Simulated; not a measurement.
# BeCo: magnetic states, part 2 of 3

The task, for BeCo: find which magnetic order is lowest, then compute exchange couplings.

DFT PBE, scalar-relativistic, plane waves, PAW for the base; runs at other levels say so in their headings and inputs. Steps at another level of theory say so in their titles or inputs.

## 4. Relaxing from the start: ferromagnetic

input.yaml

```yaml
crystal:
  lattice:
    - [2.606, 0.0, 0.0]
    - [0.0, 2.606, 0.0]
    - [0.0, 0.0, 2.606]
  atoms:
    - { symbol: Be, position: [0.0, 0.0, 0.0] }
    - { symbol: Co, position: [0.5, 0.5, 0.5], spin: 3.0 }
basis:
  ecutwfc: 420
kpoints:
  mp_grid: { grid: [16, 16, 16] }
hamiltonian:
  xc: pbe
scf:
  occupations: { method: gaussian, width: 0.1 }
  lower_state_search: "off"
output:
  forces: true
  stress: true
  eigenvalues: true
  populations: true
magnetization:
  spin_polarized: true
relax:
  adjacent_minimum: "off"
  f_tol: 0.01
  max_steps: 60
  cell: { stress_tol: 0.05 }
```

Run with:

```sh
dft run input.yaml --threads 1 --pin off --max-ram 2560MiB --backend cpu --events-out ev --progress --plain --runs-dir out
```

The program printed:

```text
Warning: RAYON_NUM_THREADS=1 ignored (pool sized by the plan → 1); use --threads N
Engine: dft, aarch64-unknown-linux-gnu
Pseudopotentials: kind: paw
Pseudopotential: Be, paw, valence charge 2, recommended cutoff 420 eV (normal), Be.paw
Pseudopotential: Co, paw, valence charge 17, recommended cutoff 420 eV (normal), Co.paw
Functional definition: PBE
  parameter kappa = 0.804
  parameter beta = 0.06672455060314922
  exchange = pbe_x(kappa = kappa, mu = beta*pi^2/3)
  correlation = pbe_c(beta = beta)
Crystal: 2 atoms, lattice volume = 17.698 Å³
Basis set: ecut = 420 eV, 341 PW (Γ), exchange–correlation on 36×36×36 points (8 copies of the dense FFT grid, shifted against one another)
Bands: 15, of which v1, the nominal top of the filled ones, is band 10 counted from 1 (9 counted from 0)
Symmetry: 48 space group operations
Space group: Pm-3m (ITA 221), of the structure as read, at distance tolerance 2.6e-5 Å
Magnetic group: BNS 221.92 (UNI 1594), of the structure as read, at distance tolerance 2.6e-5 Å
k-points: 165 of 4096
Non-local potential: Be, projectors of the file, l = 0: 2, l = 1: 2, l = 2: 1
Non-local potential: Co, projectors of the file, l = 0: 3, l = 1: 2, l = 2: 3, l = 3: 1
PAW form: soft (Blöchl's): semilocal exchange-correlation on the pseudo side does not see the compensation charge
PAW one-centre angular grid: Be, 110 points (default); XC on 64 Gauss nodes
PAW one-centre angular grid: Co, 590 points (default); XC on 64 Gauss nodes
Initial density: superposition of atomic densities (chi_scale 0.1, normalization cell)
Starting moments: Σ|m| = 3 μB on 1 of 2 sites
Initial wavefunctions: pseudopotential atomic-orbital guess
Functional: x = pbe(κ = 0.804, μ = 0.2195149727645171), c = pbe(β = 0.06672455060314922)
SCF iter   1: F=—  HF=-5218.900158 eV  |F-HF|=—  |Δ(HF+E_count)|=         —  Δρ=1.59e-1 (↑1.59e-1 ↓8.67e-2)  dr2=7.15e-1  dr2_m=2.41e0  M=1.520 μB ∫|m|=1.800 μB  β_m=0.30  ethr=3.10e-3  ⟨swp⟩=4.9  Hψ=24040  notcnv=0
Mixer restart at iter 1: flushing history
preconditioner: auto → none  [metal: Δε(μ)=0.008 eV  Ē_g=11.568 eV  σ=0.100 eV  W_gap=0.05  n_scr=6 (ndim 8)  ℏωp=29.3 eV  f_vac=0.000  D(μ)=2.46/eV (n_scr^D=32)  sad-step TF]
spin-set hold released at iteration 1 (the charge has settled, or the pull on large starting moments outlasts its swing): the magnetisation degrees of freedom join the quasi-Newton model from the next iteration; the mixer history was flushed
SCF iter   2: F=—  HF=-5218.983303 eV  |F-HF|=—  |Δ(HF+E_count)|=   8.31e-2  Δρ=1.12e-1 (↑1.07e-1 ↓1.12e-1)  dr2=4.02e-3  dr2_m=1.95e0  M=1.295 μB ∫|m|=1.595 μB  β_m=0.65  ethr=3.10e-3  ⟨swp⟩=2.0  Hψ=9002  notcnv=0  defer=310
SCF iter   3: F=—  HF=-5219.615043 eV  |F-HF|=—  |Δ(HF+E_count)|=   6.32e-1  Δρ=1.41e-1 (↑1.41e-1 ↓2.04e-2)  dr2=2.03e0  dr2_m=9.11e-1  M=0.899 μB ∫|m|=1.215 μB  β_m=0.33  ethr=2.12e-5  ⟨swp⟩=3.3  Hψ=12452  notcnv=0  defer=320
SCF iter   4: F=—  HF=-5219.484331 eV  |F-HF|=—  |Δ(HF+E_count)|=   1.31e-1  Δρ=2.97e-2 (↑1.25e-2 ↓2.97e-2)  dr2=2.41e-2  dr2_m=7.03e-2  M=0.577 μB ∫|m|=0.812 μB  β_m=0.59  ethr=2.12e-5  ⟨swp⟩=3.2  Hψ=14988  notcnv=0  defer=334
SCF iter   5: F=—  HF=-5219.505547 eV  |F-HF|=—  |Δ(HF+E_count)|=   2.12e-2  Δρ=1.87e-2 (↑9.99e-3 ↓1.87e-2)  dr2=8.61e-3  dr2_m=3.32e-2  M=0.507 μB ∫|m|=0.672 μB  β_m=0.75  ethr=2.12e-5  ⟨swp⟩=2.0  Hψ=9768  notcnv=0  defer=324
SCF iter   6: F=—  HF=-5219.515630 eV  |F-HF|=—  |Δ(HF+E_count)|=   1.01e-2  Δρ=3.34e-3 (↑3.34e-3 ↓1.42e-3)  dr2=2.57e-3  dr2_m=1.90e-4  M=0.419 μB ∫|m|=0.507 μB  β_m=0.69  ethr=2.12e-5  ⟨swp⟩=2.0  Hψ=8451  notcnv=0  defer=324
SCF iter   7: F=—  HF=-5219.515663 eV  |F-HF|=—  |Δ(HF+E_count)|=   3.39e-5  Δρ=1.61e-3 (↑1.61e-3 ↓1.12e-3)  dr2=7.76e-4  dr2_m=4.02e-5  M=0.412 μB ∫|m|=0.493 μB  β_m=0.84  ethr=1.35e-5  ⟨swp⟩=1.0  Hψ=5688  notcnv=0  defer=324
SCF iter   8: F=—  HF=-5219.515696 eV  |F-HF|=—  |Δ(HF+E_count)|=   3.29e-5  Δρ=4.54e-4 (↑7.53e-5 ↓4.54e-4)  dr2=3.27e-5  dr2_m=7.09e-6  M=0.410 μB ∫|m|=0.483 μB  β_m=0.87  ethr=4.08e-6  ⟨swp⟩=1.7  Hψ=5310  notcnv=0  defer=324
SCF iter   9: F=—  HF=-5219.515697 eV  |F-HF|=—  |Δ(HF+E_count)|=   2.19e-7  Δρ=6.40e-5 (↑1.66e-5 ↓6.40e-5)  dr2=3.27e-7  dr2_m=2.27e-7  M=0.409 μB ∫|m|=0.482 μB  β_m=0.93  ethr=1.72e-7  ⟨swp⟩=1.5  Hψ=5258  notcnv=0  defer=321
iter 10 did not close the SCF: its close was put off for a magnetic moment that had not settled (scf_convergence_deferred on its scf_iter line)
SCF iter  10: F=-5219.515697 eV  HF=-5219.515697 eV  |F-HF|=8.31e-10  |Δ(HF+E_count)|=   2.96e-8  Δρ=4.17e-6 (↑4.17e-6 ↓2.54e-6)  dr2=5.11e-10  dr2_m=1.56e-9  M=0.409 μB ∫|m|=0.481 μB  β_m=0.97  ethr=5.26e-10  ⟨swp⟩=7.9  Hψ=20373  notcnv=0
iter 11 did not close the SCF: its close was put off until two iterations running show no level that it waits for move by more than its bar (scf_convergence_deferred on its scf_iter line)
SCF iter  11: F=-5219.515697 eV  HF=-5219.515697 eV  |F-HF|=3.52e-10  |Δ(HF+E_count)|=   1.55e-9  Δρ=1.09e-6 (↑9.74e-7 ↓1.09e-6)  dr2=5.75e-10  dr2_m=6.78e-12  M=0.409 μB ∫|m|=0.481 μB  β_m=0.98  ethr=2.69e-12  ⟨swp⟩=1.0  Hψ=13778  notcnv=0
SCF iter  12: F=-5219.515697 eV  HF=-5219.515697 eV  |F-HF|=9.09e-13  |Δ(HF+E_count)|=  3.73e-11  Δρ=7.63e-8 (↑6.26e-8 ↓7.63e-8)  dr2=2.68e-12  dr2_m=2.49e-13  M=0.409 μB ∫|m|=0.481 μB  ethr=2.69e-12  ⟨swp⟩=1.0  Hψ=10902  notcnv=0
SCF 1 converged in 12 iterations: F = -5219.515697 eV  dr2 = 2.68e-12
relax step   1: F+E_penalty+E_count = -5219.51569654 eV  Δ(F+E_penalty+E_count) = +0.000e0 eV  max|allowed force component| = 8.628e-30 eV/Å  Δτ_max = 0.0000 Å  P = -2.911 GPa  Ω = 17.698 Å³  (12 SCF iters, dr2 threshold 1.00e-7 eV, accepted)
Crystal: 2 atoms, lattice volume = 17.564 Å³
Initial density: handed on by an earlier stage of this run
Starting moments: Σ|m| = 3 μB on 1 of 2 sites; this step starts from the density that it was given
Initial wavefunctions: those handed on with the density
iter 1 solved again at ethr=5.29e-6 eV; its pass at ethr=3.10e-3 eV (dr2=1.00e-3 eV) is discarded
SCF iter   1: F=—  HF=-5219.517676 eV  |F-HF|=—  |Δ(HF+E_count)|=         —  Δρ=2.45e-3 (↑2.45e-3 ↓1.01e-3)  dr2=1.12e-3  dr2_m=2.25e-4  M=0.411 μB ∫|m|=0.482 μB  β_m=0.30  ethr=5.29e-6  ⟨swp⟩=2.0  Hψ=26806  notcnv=0
preconditioner: auto → none  [metal: Δε(μ)=0.004 eV  Ē_g=11.552 eV  σ=0.100 eV  W_gap=0.02  n_scr=6 (ndim 8)  ℏωp=29.4 eV  f_vac=0.000  D(μ)=1.65/eV (n_scr^D=18)]
SCF iter   2: F=—  HF=-5219.517729 eV  |F-HF|=—  |Δ(HF+E_count)|=   5.27e-5  Δρ=2.52e-3 (↑1.11e-3 ↓2.52e-3)  dr2=1.12e-3  dr2_m=1.80e-4  M=0.408 μB ∫|m|=0.480 μB  β_m=0.24  ethr=5.29e-6  ⟨swp⟩=2.2  Hψ=6712  notcnv=0
SCF iter   3: F=—  HF=-5219.517579 eV  |F-HF|=—  |Δ(HF+E_count)|=   1.49e-4  Δρ=9.41e-4 (↑9.41e-4 ↓8.33e-4)  dr2=5.50e-6  dr2_m=1.25e-4  M=0.409 μB ∫|m|=0.480 μB  β_m=0.18  ethr=5.29e-6  ⟨swp⟩=1.6  Hψ=5695  notcnv=0
SCF iter   4: F=—  HF=-5219.517600 eV  |F-HF|=—  |Δ(HF+E_count)|=   2.04e-5  Δρ=6.68e-4 (↑6.20e-4 ↓6.68e-4)  dr2=1.34e-6  dr2_m=6.54e-5  M=0.408 μB ∫|m|=0.480 μB  β_m=0.35  ethr=2.90e-8  ⟨swp⟩=2.5  Hψ=7781  notcnv=0
SCF iter   5: F=—  HF=-5219.517620 eV  |F-HF|=—  |Δ(HF+E_count)|=   1.97e-5  Δρ=2.60e-4 (↑2.60e-4 ↓2.04e-4)  dr2=6.71e-7  dr2_m=8.61e-6  M=0.407 μB ∫|m|=0.478 μB  β_m=0.64  ethr=7.07e-9  ⟨swp⟩=2.1  Hψ=7646  notcnv=0
SCF iter   6: F=—  HF=-5219.517622 eV  |F-HF|=—  |Δ(HF+E_count)|=   2.34e-6  Δρ=4.56e-5 (↑4.56e-5 ↓3.07e-5)  dr2=7.36e-7  dr2_m=3.52e-8  M=0.405 μB ∫|m|=0.476 μB  β_m=0.78  ethr=3.53e-9  ⟨swp⟩=2.0  Hψ=7405  notcnv=0
SCF iter   7: F=-5219.517622 eV  HF=-5219.517622 eV  |F-HF|=7.15e-8  |Δ(HF+E_count)|=   3.51e-8  Δρ=1.59e-5 (↑1.59e-5 ↓1.23e-5)  dr2=9.41e-8  dr2_m=1.92e-9  M=0.405 μB ∫|m|=0.476 μB  ethr=1.05e-9  ⟨swp⟩=2.5  Hψ=14879  notcnv=0
SCF 2 converged in 7 iterations: F = -5219.517622 eV  dr2 = 9.41e-8
relax step   2: F+E_penalty+E_count = -5219.51762177 eV  Δ(F+E_penalty+E_count) = -1.925e-3 eV  max|allowed force component| = 1.370e-29 eV/Å  Δτ_max = 0.0000 Å  P = -1.463 GPa  Ω = 17.564 Å³  energy of the carried Pulay correction = +9.106e-5 eV  (7 SCF iters, dr2 threshold 2.00e-7 eV, accepted)
Crystal: 2 atoms, lattice volume = 17.430 Å³
iter 1 solved again at ethr=5.41e-6 eV; its pass at ethr=3.10e-3 eV (dr2=1.03e-3 eV) is discarded
SCF iter   1: F=—  HF=-5219.518364 eV  |F-HF|=—  |Δ(HF+E_count)|=         —  Δρ=2.48e-3 (↑2.48e-3 ↓1.02e-3)  dr2=1.14e-3  dr2_m=2.25e-4  M=0.407 μB ∫|m|=0.477 μB  β_m=0.30  ethr=5.41e-6  ⟨swp⟩=2.0  Hψ=26910  notcnv=0
preconditioner: auto → none  [metal: Δε(μ)=0.010 eV  Ē_g=11.625 eV  σ=0.100 eV  W_gap=0.05  n_scr=6 (ndim 8)  ℏωp=29.5 eV  f_vac=0.000  D(μ)=1.65/eV (n_scr^D=18)]
SCF iter   2: F=—  HF=-5219.518414 eV  |F-HF|=—  |Δ(HF+E_count)|=   4.95e-5  Δρ=2.54e-3 (↑1.11e-3 ↓2.54e-3)  dr2=1.12e-3  dr2_m=1.82e-4  M=0.404 μB ∫|m|=0.474 μB  β_m=0.24  ethr=5.41e-6  ⟨swp⟩=2.2  Hψ=6699  notcnv=0
SCF iter   3: F=—  HF=-5219.518264 eV  |F-HF|=—  |Δ(HF+E_count)|=   1.50e-4  Δρ=9.48e-4 (↑9.48e-4 ↓8.41e-4)  dr2=5.52e-6  dr2_m=1.26e-4  M=0.405 μB ∫|m|=0.475 μB  β_m=0.18  ethr=5.41e-6  ⟨swp⟩=1.5  Hψ=5627  notcnv=0
SCF iter   4: F=—  HF=-5219.518287 eV  |F-HF|=—  |Δ(HF+E_count)|=   2.34e-5  Δρ=6.76e-4 (↑6.25e-4 ↓6.76e-4)  dr2=1.41e-6  dr2_m=6.62e-5  M=0.404 μB ∫|m|=0.474 μB  β_m=0.35  ethr=2.91e-8  ⟨swp⟩=2.4  Hψ=7662  notcnv=0
SCF iter   5: F=—  HF=-5219.518307 eV  |F-HF|=—  |Δ(HF+E_count)|=   2.00e-5  Δρ=2.68e-4 (↑2.68e-4 ↓2.05e-4)  dr2=8.27e-7  dr2_m=8.84e-6  M=0.403 μB ∫|m|=0.472 μB  β_m=0.64  ethr=7.41e-9  ⟨swp⟩=2.1  Hψ=7682  notcnv=0
SCF iter   6: F=—  HF=-5219.518310 eV  |F-HF|=—  |Δ(HF+E_count)|=   2.40e-6  Δρ=4.60e-5 (↑4.60e-5 ↓3.13e-5)  dr2=7.55e-7  dr2_m=3.75e-8  M=0.401 μB ∫|m|=0.470 μB  β_m=0.77  ethr=4.35e-9  ⟨swp⟩=2.0  Hψ=7393  notcnv=0
SCF iter   7: F=-5219.518310 eV  HF=-5219.518310 eV  |F-HF|=6.29e-8  |Δ(HF+E_count)|=   3.67e-8  Δρ=1.52e-5 (↑1.52e-5 ↓1.15e-5)  dr2=8.49e-8  dr2_m=1.96e-9  M=0.401 μB ∫|m|=0.470 μB  ethr=1.05e-9  ⟨swp⟩=2.5  Hψ=14920  notcnv=0
SCF 3 converged in 7 iterations: F = -5219.518310 eV  dr2 = 8.49e-8
relax step   3: F+E_penalty+E_count = -5219.51830968 eV  Δ(F+E_penalty+E_count) = -6.879e-4 eV  max|allowed force component| = 5.943e-29 eV/Å  Δτ_max = 0.0000 Å  P = +0.037 GPa  Ω = 17.430 Å³  energy of the carried Pulay correction = +1.824e-4 eV  (7 SCF iters, dr2 threshold 2.00e-7 eV, accepted)
Initial wavefunctions: pseudopotential atomic-orbital guess (no wavefunctions were taken with the density)
iter 1 solved again at ethr=4.24e-8 eV; its pass at ethr=3.10e-3 eV (dr2=8.05e-6 eV) is discarded
SCF iter   1: F=—  HF=-5219.518138 eV  |F-HF|=—  |Δ(HF+E_count)|=         —  Δρ=3.83e-5 (↑3.48e-5 ↓3.83e-5)  dr2=1.12e-7  dr2_m=2.35e-9  M=0.401 μB ∫|m|=0.470 μB  β_m=0.30  ethr=4.24e-8  ⟨swp⟩=3.0  Hψ=38307  notcnv=0
preconditioner: auto → none  [metal: Δε(μ)=0.013 eV  Ē_g=11.632 eV  σ=0.100 eV  W_gap=0.07  n_scr=6 (ndim 8)  ℏωp=29.5 eV  f_vac=0.000  D(μ)=1.67/eV (n_scr^D=18)]
SCF iter   2: F=—  HF=-5219.518135 eV  |F-HF|=—  |Δ(HF+E_count)|=   3.95e-6  Δρ=4.52e-5 (↑3.80e-5 ↓4.52e-5)  dr2=3.14e-7  dr2_m=2.74e-9  M=0.401 μB ∫|m|=0.470 μB  β_m=0.59  ethr=5.91e-10  ⟨swp⟩=2.2  Hψ=6998  notcnv=0
SCF iter   3: F=—  HF=-5219.518135 eV  |F-HF|=—  |Δ(HF+E_count)|=   1.92e-8  Δρ=2.11e-5 (↑2.11e-5 ↓2.06e-5)  dr2=2.50e-7  dr2_m=6.35e-10  M=0.401 μB ∫|m|=0.470 μB  β_m=0.54  ethr=5.91e-10  ⟨swp⟩=2.0  Hψ=8037  notcnv=0
SCF iter   4: F=—  HF=-5219.518135 eV  |F-HF|=—  |Δ(HF+E_count)|=   4.65e-8  Δρ=3.54e-6 (↑1.05e-6 ↓3.54e-6)  dr2=7.05e-10  dr2_m=8.20e-10  M=0.401 μB ∫|m|=0.470 μB  β_m=0.77  ethr=5.91e-10  ⟨swp⟩=2.1  Hψ=6353  notcnv=0
SCF iter   5: F=—  HF=-5219.518135 eV  |F-HF|=—  |Δ(HF+E_count)|=  1.91e-10  Δρ=1.48e-6 (↑1.48e-6 ↓1.01e-6)  dr2=4.46e-11  dr2_m=2.44e-10  M=0.401 μB ∫|m|=0.470 μB  β_m=0.89  ethr=3.71e-12  ⟨swp⟩=1.9  Hψ=6220  notcnv=0
SCF iter   6: F=—  HF=-5219.518135 eV  |F-HF|=—  |Δ(HF+E_count)|=  7.19e-11  Δρ=4.30e-7 (↑4.30e-7 ↓3.30e-7)  dr2=5.86e-11  dr2_m=1.47e-12  M=0.401 μB ∫|m|=0.470 μB  β_m=0.94  ethr=1.00e-12  ⟨swp⟩=5.1  Hψ=17482  notcnv=0
SCF iter   7: F=-5219.518135 eV  HF=-5219.518135 eV  |F-HF|=1.82e-12  |Δ(HF+E_count)|=  1.82e-12  Δρ=5.38e-8 (↑5.17e-8 ↓5.38e-8)  dr2=9.08e-13  dr2_m=3.08e-14  M=0.401 μB ∫|m|=0.470 μB  ethr=1.00e-12  ⟨swp⟩=4.0  Hψ=18614  notcnv=0
SCF 4 converged in 7 iterations: F = -5219.518135 eV  dr2 = 9.08e-13
relax step   4: F+E_penalty+E_count = -5219.51813452 eV  Δ(F+E_penalty+E_count) = +1.752e-4 eV  max|allowed force component| = 4.299e-29 eV/Å  Δτ_max = 0.0000 Å  P = +0.025 GPa  Ω = 17.430 Å³  stress off target by 2.55e-2 GPa  SCF on the basis re-selected at this cell (its energy is not comparable with the rows above)  (7 SCF iters)
basis re-selected at this cell: Δ(F+E_penalty+E_count) = +1.752e-4 eV, ΔP = -0.012 GPa vs the last step (what re-selecting the basis moved, of the pressure what is left beyond the Pulay correction that the steps carried, after the strain that the cell walked since its last selection, with what the two solves' SCF thresholds leave and, on support functions, any second-order correction that the steps lacked; it is no measure of the basis error at this ecutwfc). This SCF's stress stands 2.55e-2 GPa from its target on what of the cell is left free (relax.cell.stress_tol is 5.00e-2 GPa) and its largest allowed force component is 4.30e-29 eV/Å (relax.f_tol is 1.00e-2 eV/Å): within both
SCF converged after 7 iterations
Magnetization: 0.4013 μB (9.7006 up, 9.2994 down)
Absolute magnetization: 0.4699 μB (∫|ρ↑−ρ↓|, with the PAW one-centre terms)
Spin contamination: 0.0029 ħ² per cell (⟨S²⟩ above its minimum at these occupations)
Per-site moments (μB) at R_I (Å): [(-0.020602178578299126, 0.926236065787283), (0.42649370568663625, 0.926236065787283)]
Free energy (F): -5219.518135 eV
Harris-Foulkes:  -5219.518135 eV  (|F-HF|=1.82e-12)
Internal energy: -5219.509796 eV  (E = F + TS)
E sigma→0 (E₀):  -5219.513965 eV
Entropy (-TS):   -0.008338 eV (-4.169 meV/atom)
Fermi energy:    14.695216 eV
--- Per-component energies (eV) ---
  E_band       = -282.860973
  E_kinetic    = 478.211275
  E_local      = -3381.574403  (includes V_loc(G=0)·N_el)
  E_nonlocal   = 458.528162
  E_hartree    = 1440.494272
  E_xc         = -179.961695
  E_vxc        = -227.590407  (∫ρ·V_xc dr)
  E_paw        = -1575.294789  (= ΣΔE_a)
  E_vpaw       = -491.424176  (= ΣTr[D̂ρ^β])
  E_aug_tail   = 0.000104  (compensation charges beyond the density's cutoff)
  E_ewald      = -2459.912724
  E_smearing   = -0.008338  (= −TS)
  E_closure    = -0.000000  (closes the sum)
  Σ components = -5219.518135   (vs F -5219.518135, Δ=0.00e0)
--- Forces (eV/Å), atoms counted from 1 ---
  atom   1  Be    -0.00000000    -0.00000000     0.00000000
  atom   2  Co     0.00000000     0.00000000     0.00000000
  max |Σ_I F_I| component: 8.48e-29 eV/Å
--- Stress (GPa, compression-positive) ---
        0.025494      -0.000000      -0.000000
       -0.000000       0.025494      -0.000000
       -0.000000      -0.000000       0.025494
  P = ⅓ Tr σ = 0.0255 GPa (0.255 kbar)
--- Band table (eV; the first three rows and the last of 330) ---
  k-point 0 ↑: bands = ["-80.0336", "-43.2615", "-43.2615", "-43.2615", "5.0560", "11.8512", "11.8512", "14.4153", "14.4153", "14.4153", "22.3835", "22.3835", "22.3835", "29.9127", "29.9127"]
  k-point 1 ↑: bands = ["-80.0332", "-43.2660", "-43.2612", "-43.2612", "5.1362", "11.8611", "11.8688", "14.3591", "14.3591", "14.4190", "21.9203", "22.5163", "22.5163", "29.9180", "30.4264"]
  k-point 2 ↑: bands = ["-80.0320", "-43.2788", "-43.2601", "-43.2601", "5.3742", "11.8825", "11.9196", "14.2055", "14.2055", "14.4296", "20.8297", "22.9000", "22.9000", "29.9338", "31.6218"]
  k-point 164 ↓: bands = ["-79.4971", "-42.8624", "-42.8624", "-42.8624", "10.9050", "10.9050", "10.9050", "15.5980", "15.5980", "21.4096", "21.4096", "21.4096", "22.1171", "22.1171", "22.1171"]
--- Relaxed structure (3 steps of the walk, 3 accepted, 1 SCFs on fresh bases) ---
  F+E_penalty+E_count = -5219.51813452 eV   max|allowed force component| = 4.299e-29 eV/Å   (the final SCF, on the basis selected at the relaxed cell)
  cell:  # Å, volume = 17.4302 Å³
    - [2.592788566862681, -4.975319023000359e-34, 1.6049416203226962e-35]
    - [-4.333342374871281e-34, 2.592788566862681, 8.024708101613481e-36]
    - [1.6049416203226962e-35, 8.024708101613481e-36, 2.592788566862681]
  atoms:
    - { symbol: Be, position: [2.520562759601911e-47, -1.2028594021668448e-37, -4.811437609171491e-38] }
    - { symbol: Co, position: [0.49999999999999994, 0.49999999999999994, 0.49999999999999994] }
--- Löwdin populations: 2 sites ---
  site symbol       q [e]    m [muB]
     0     Be      1.0287    -0.0050
     1     Co     17.2231     0.4318
  spilling = 0.039375 (of n_electrons = 19.000000)
```

It took 23 s on 1 thread of Arm Neoverse V2, shared host; peak memory 0.35 GiB.

The steps of the relaxation:

```csv
step,energy from step 1 (eV/cell),largest force component (eV/Å),pressure (GPa),volume (Å³)
1,0.0000,0.0000,-2.91,17.70
2,-0.0019,0.0000,-1.46,17.56
3,-0.0026,0.0000,0.04,17.43
4,-0.0024,0.0000,0.03,17.43
```

Step 1 is the start. Step 4 repeats the geometry before it on a plane-wave basis chosen anew for that cell, so its energy need not be comparable with the rows above.

|  | before | after | change |
| --- | --- | --- | --- |
| a (Å) | 2.606 | 2.593 | -0.5 % |
| b (Å) | 2.606 | 2.593 | -0.5 % |
| c (Å) | 2.606 | 2.593 | -0.5 % |
| volume (Å³/atom) | 8.85 | 8.72 | -1.5 % |
| shortest distance (Å) | 2.257 | 2.245 | -0.5 % |
| space group (0.01 Å) | Pm-3m | Pm-3m | same |

Forces and stress were held to the start's 48 operations: a distortion of lower symmetry was not tested.

Result: -2609.7570 eV/atom at zero smearing, volume 8.72 Å³/atom and no gap on the mesh. Site moments in spheres: Co +0.43 μB; cell moment 0.40 μB.

(Continued in part 3 of 3.)
